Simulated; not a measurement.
# C₇H₁₀F₃GaO₂: a spread of methods and bases, part 2 of 2

Gaussian basis; the settings change from run to run. The steps go on from the part before.

### 7 HF/def2-mTZVPP

This run has high accuracy, the search for lower states set to full.

The input, in.yaml:

```yaml
crystal:
  periodic: [false, false, false]
  atoms:
    - {symbol: C, position_ang: [-1.520951, -2.372386, 1.315917]}
    - {symbol: C, position_ang: [-0.862596, -1.202320, 0.659384]}
    - {symbol: C, position_ang: [-1.659881, -0.225169, 0.032587]}
    - {symbol: C, position_ang: [-1.138516, 0.887364, -0.599491]}
    - {symbol: C, position_ang: [-2.103283, 1.888489, -1.251672]}
    - {symbol: F, position_ang: [-1.954901, 3.092292, -0.700074]}
    - {symbol: F, position_ang: [-3.383468, 1.534917, -1.120324]}
    - {symbol: F, position_ang: [-1.841799, 1.994248, -2.553838]}
    - {symbol: O, position_ang: [0.067906, 1.225281, -0.730536]}
    - {symbol: Ga, position_ang: [1.601078, 0.203167, -0.025193]}
    - {symbol: C, position_ang: [2.485302, -0.612902, -1.571724]}
    - {symbol: C, position_ang: [2.286540, 1.214437, 1.506932]}
    - {symbol: O, position_ang: [0.396061, -1.174958, 0.716285]}
    - {symbol: H, position_ang: [-1.144766, -3.291568, 0.860383]}
    - {symbol: H, position_ang: [-2.605787, -2.341735, 1.235430]}
    - {symbol: H, position_ang: [-1.231201, -2.396302, 2.369172]}
    - {symbol: H, position_ang: [-2.730627, -0.352412, 0.046120]}
    - {symbol: H, position_ang: [3.201489, -1.374950, -1.256365]}
    - {symbol: H, position_ang: [3.027785, 0.136300, -2.152408]}
    - {symbol: H, position_ang: [1.750889, -1.084727, -2.227460]}
    - {symbol: H, position_ang: [1.467670, 1.518661, 2.161833]}
    - {symbol: H, position_ang: [2.811481, 2.114153, 1.178705]}
    - {symbol: H, position_ang: [2.986376, 0.613119, 2.091537]}
basis:
  gaussian: {orbitals: def2-mTZVPP}
hamiltonian: {xc: {name: HF}}
accuracy: high
scf: {lower_state_search: full}
output: {forces: true}
```

Command:

```console
> dft run in.yaml --threads 11 --pin off --events-out ev --progress --plain --max-ram 120832MiB --backend cuda --devices 0, --max-vram 75GiB
```

What it wrote, cut to the lines that bear on the results:

```text
Functional definition: HF
  name "HF"
  cite "Fock, Z. Phys. 61, 126 (1930) doi:10.1007/BF01340294"
  parent pbe
[...]
7286 factors; integrals over basis functions are off by at most 1.5e-7 eV
[...]
mean field -71907.00911556 eV, -2642.5338446754 hartree, gradient 8.4e-9 eV, S^2 0.000000; 0 other end points of the search recorded, 0 dependent functions left out
[...]
reference -71907.00911556 eV, -2642.5338446754 hartree; 63, 63 occupied and 276, 276 virtual orbitals, 7286 factors
Total energy: -71907.00911556 eV, -2642.5338446754 hartree
Atom 0 at    -1.520951    -2.372386     1.315917 Å, force    -0.178592    -0.447116     0.253990 eV/Å
Atom 1 at    -0.862596    -1.202320     0.659384 Å, force     1.206446     0.038461     0.047960 eV/Å
Atom 2 at    -1.659881    -0.225169     0.032587 Å, force    -0.385032     0.333712    -0.221159 eV/Å
[...]
Atom 13 at    -1.144766    -3.291568     0.860383 Å, force    -0.104861     0.283057     0.092416 eV/Å
Atom 14 at    -2.605787    -2.341735     1.235430 Å, force     0.306472    -0.015747     0.027341 eV/Å
Atom 15 at    -1.231201    -2.396302     2.369172 Å, force    -0.082864     0.049617    -0.300225 eV/Å
Atom 16 at    -2.730627    -0.352412     0.046120 Å, force     0.432488     0.043031    -0.000928 eV/Å
Atom 17 at     3.201489    -1.374950    -1.256365 Å, force    -0.135612     0.143805    -0.132523 eV/Å
Atom 18 at     3.027785     0.136300    -2.152408 Å, force    -0.097122    -0.206263     0.075585 eV/Å
Atom 19 at     1.750889    -1.084727    -2.227460 Å, force     0.194747     0.089318     0.114057 eV/Å
Atom 20 at     1.467670     1.518661     2.161833 Å, force     0.209401    -0.045269    -0.113736 eV/Å
Atom 21 at     2.811481     2.114153     1.178705 Å, force    -0.100797    -0.171025     0.135261 eV/Å
Atom 22 at     2.986376     0.613119     2.091537 Å, force    -0.139658     0.177541    -0.075551 eV/Å
Dipole moment:    -0.281315    -0.629001     0.357463 e Å
```

Run time: 4.3 s. Hardware: 1 × H100 with 11 threads of AMD EPYC 7R13, shared host.

Largest force 1.220 eV/Å, dipole 3.73 D.

### 8 PBE0/cc-pVTZ

Options: charge +1, multiplicity 2, density fitting with def2-universal-jkfit.

in.yaml: that of step 7 with these lines changed.

```diff
@@ -27,6 +27,5 @@
 basis:
-  gaussian: {orbitals: def2-mTZVPP}
-hamiltonian: {xc: {name: HF}}
-accuracy: high
-scf: {lower_state_search: full}
-output: {forces: true}
+  gaussian: {orbitals: cc-pVTZ, fitting: {mean_field: def2-universal-jkfit}}
+total_charge: 1
+magnetization: {spin_polarized: true, initial_magnetization: 1}
+hamiltonian: {xc: {name: PBE0}}
```

Launched as before.

What it wrote:

```text
Functional definition: PBE0
  name "PBE0"
  cite "Adamo & Barone, J. Chem. Phys. 110, 6158 (1999) doi:10.1063/1.478522"
  cite "Perdew, Burke & Ernzerhof, Phys. Rev. Lett. 77, 3865 (1996) doi:10.1103/PhysRevLett.77.3865"
  parent pbe
  parameter a = 0.25
  parameter kappa = 0.804
  parameter beta = 0.06672455060314922
  exchange = (1 - a)*pbe_x(kappa = kappa, mu = beta*pi^2/3) + a*exact_x
  correlation = pbe_c(beta = beta)
1356 factors; integrals over basis functions are off by at most 9.3e-1 eV
mean field evaluation 1: about -71998.7200 eV, gradient 7.5e1 eV
mean field evaluation 2: about -71992.0366 eV, gradient 8.8e1 eV
mean field evaluation 4: about -72018.5765 eV, gradient 5.1e0 eV
mean field evaluation 8: about -72018.6854 eV, gradient 2.2e-1 eV
mean field evaluation 16: about -72018.6884 eV, gradient 4.8e-3 eV
mean field -72018.68836583 eV, -2646.6379814240 hartree, gradient 5.9e-5 eV, S^2 0.767550; 0 other end points of the search recorded, 0 dependent functions left out
reference -72018.68840600 eV, -2646.6379829002 hartree; 63, 62 occupied and 480, 481 virtual orbitals, 1356 factors
Total energy: -72018.68840600 eV, -2646.6379829002 hartree
```

Wall time 2.3 s (1 × H100 with 11 threads of AMD EPYC 7R13, shared host).

⟨S²⟩ 0.768.

### 9 wB97/def2-SVPD

Options: a grid of angular degree 23.

in.yaml: that of step 8 with these lines changed.

```diff
@@ -27,5 +27,3 @@
 basis:
-  gaussian: {orbitals: cc-pVTZ, fitting: {mean_field: def2-universal-jkfit}}
-total_charge: 1
-magnetization: {spin_polarized: true, initial_magnetization: 1}
-hamiltonian: {xc: {name: PBE0}}
+  gaussian: {orbitals: def2-SVPD, final_grid: {core_spheres: 8, valence_spheres: 7, degree: 23}}
+hamiltonian: {xc: {name: wB97}}
```

Same command.

What it wrote, cut to the lines that bear on the results:

```text
Functional definition: wB97
  name "wB97"
  cite "Chai & Head-Gordon, J. Chem. Phys. 128, 084106 (2008) doi:10.1063/1.2834918"
  cite "Becke, J. Chem. Phys. 107, 8554 (1997) doi:10.1063/1.475007"
[...]
  # The coefficients of nought are those of the uniform gas.
[...]
      + integral(e_c_pw_opposite_spin*poly(b97_u_opposite, 1, cos1, cos2, cos3, cos4))
3163 factors; their error is unknown
1400 factors; integrals over basis functions are off by at most 3.7e-5 eV
[...]
mean field -72027.94078436 eV, -2646.9780015333 hartree, gradient 3.6e-5 eV, S^2 0.000000; 0 other end points of the search recorded, 0 dependent functions left out
reference -72027.94076502 eV, -2646.9780008225 hartree; 63, 63 occupied and 310, 310 virtual orbitals, 3163 factors
Total energy: -72027.94076502 eV, -2646.9780008225 hartree
```

Wall time 1.8 s (1 × H100 with 11 threads of AMD EPYC 7R13, shared host).

### 10 SVWN5/def2-SVPD

This run has a point charge of 0.50 e beside it.

in.yaml: that of step 9 with these lines changed.

```diff
@@ -27,3 +27,4 @@
 basis:
-  gaussian: {orbitals: def2-SVPD, final_grid: {core_spheres: 8, valence_spheres: 7, degree: 23}}
-hamiltonian: {xc: {name: wB97}}
+  gaussian: {orbitals: def2-SVPD, point_charges: [{charge: 0.50, position_ang: [7.562, -0.067, 0.085]}]}
+hamiltonian: {xc: {name: SVWN5}}
+output: {forces: true}
```

Same command.

What it wrote, cut to the lines that bear on the results:

```text
Functional definition: SVWN5
  name "SVWN5"
  cite "Dirac, Proc. Camb. Phil. Soc. 26, 376 (1930) doi:10.1017/S0305004100016108"
  cite "Slater, Phys. Rev. 81, 385 (1951) doi:10.1103/PhysRev.81.385"
  cite "Vosko, Wilk & Nusair, Can. J. Phys. 58, 1200 (1980) doi:10.1139/p80-159"
[...]
3163 factors; their error is unknown
[...]
mean field -71797.02404479 eV, -2638.4919678753 hartree, gradient 6.9e-5 eV, S^2 0.000000; 0 other end points of the search recorded, 0 dependent functions left out
[...]
reference -71797.02411966 eV, -2638.4919706266 hartree; 63, 63 occupied and 310, 310 virtual orbitals, 3163 factors
Total energy: -71797.02411966 eV, -2638.4919706266 hartree
Atom 0 at    -1.520951    -2.372386     1.315917 Å, force     0.273382     0.638555    -0.364408 eV/Å
Atom 1 at    -0.862596    -1.202320     0.659384 Å, force    -0.573876    -0.346908     0.173961 eV/Å
[...]
Atom 13 at    -1.144766    -3.291568     0.860383 Å, force     0.208179    -0.471285    -0.216923 eV/Å
Atom 14 at    -2.605787    -2.341735     1.235430 Å, force    -0.564189     0.022650    -0.045588 eV/Å
Atom 15 at    -1.231201    -2.396302     2.369172 Å, force     0.165164    -0.025764     0.533871 eV/Å
Atom 16 at    -2.730627    -0.352412     0.046120 Å, force    -0.712378    -0.038648    -0.018602 eV/Å
Atom 17 at     3.201489    -1.374950    -1.256365 Å, force     0.325171    -0.411723     0.191901 eV/Å
Atom 18 at     3.027785     0.136300    -2.152408 Å, force     0.232713     0.415126    -0.287937 eV/Å
Atom 19 at     1.750889    -1.084727    -2.227460 Å, force    -0.395765    -0.227220    -0.301260 eV/Å
Atom 20 at     1.467670     1.518661     2.161833 Å, force    -0.437785     0.130134     0.301454 eV/Å
Atom 21 at     2.811481     2.114153     1.178705 Å, force     0.230295     0.461107    -0.200351 eV/Å
Atom 22 at     2.986376     0.613119     2.091537 Å, force     0.321777    -0.340102     0.296890 eV/Å
Dipole moment:    -0.348826    -0.564481     0.326443 e Å
```

It took 1.9 s on 1 × H100 with 11 threads of AMD EPYC 7R13, shared host.

Largest force 0.843 eV/Å, dipole 3.55 D.

### 11 The runs in one table

| level | charge | multiplicity | geometry | functions | energy (eV) | time |
| --- | --- | --- | --- | --- | --- | --- |
| SPW92/def2-TZVP | 1 | 2 | scaled | 480 | -71790.710 | 5.5 s |
| CAM-B3LYP/def2-mTZVPP | -1 | 2 | scaled | 339 | -72050.531 | 2.7 s |
| PBEsol/6-31G* | -1 | 2 | relaxed | 235 | -71902.074 | 3.4 s |
| wPBEh/def2-SVP | 0 | 1 | relaxed | 250 | -71999.467 | 12 s |
| wB97X/aug-cc-pVDZ | 0 | 1 | shaken | 402 | -72023.461 | 12 s |
| HF/def2-mTZVPP | 0 | 1 | relaxed | 339 | -71907.009 | 4.3 s |
| PBE0/cc-pVTZ | 1 | 2 | relaxed | 543 | -72018.688 | 2.3 s |
| wB97/def2-SVPD | 0 | 1 | relaxed | 373 | -72027.941 | 1.8 s |
| SVWN5/def2-SVPD | 0 | 1 | relaxed, point charge | 373 | -71797.024 | 1.9 s |

### 12 What came out

The summary covers parts 1 to 2.

| quantity | value |
| --- | --- |
| runs | 9 |
| quickest | wB97/def2-SVPD, 1.8 s |
| slowest | wPBEh/def2-SVP, 12 s |
| spread of total energies, same state and geometry | 120.9 eV |
| dipole, same state and geometry | 3.17 to 3.73 D |

In words: wPBEh/def2-SVP took 7 times as long as wB97/def2-SVPD. The jobs differ in tasks and options as well as level. The totals spread over 121 eV; they can't be compared across methods or bases. At the PBE0-D4/def2-TZVP geometry and in the same state, runs without warnings or point charges leave forces up to 1.22 eV/Å (HF/def2-mTZVPP), against 67.5 eV/Å where the atoms were moved.
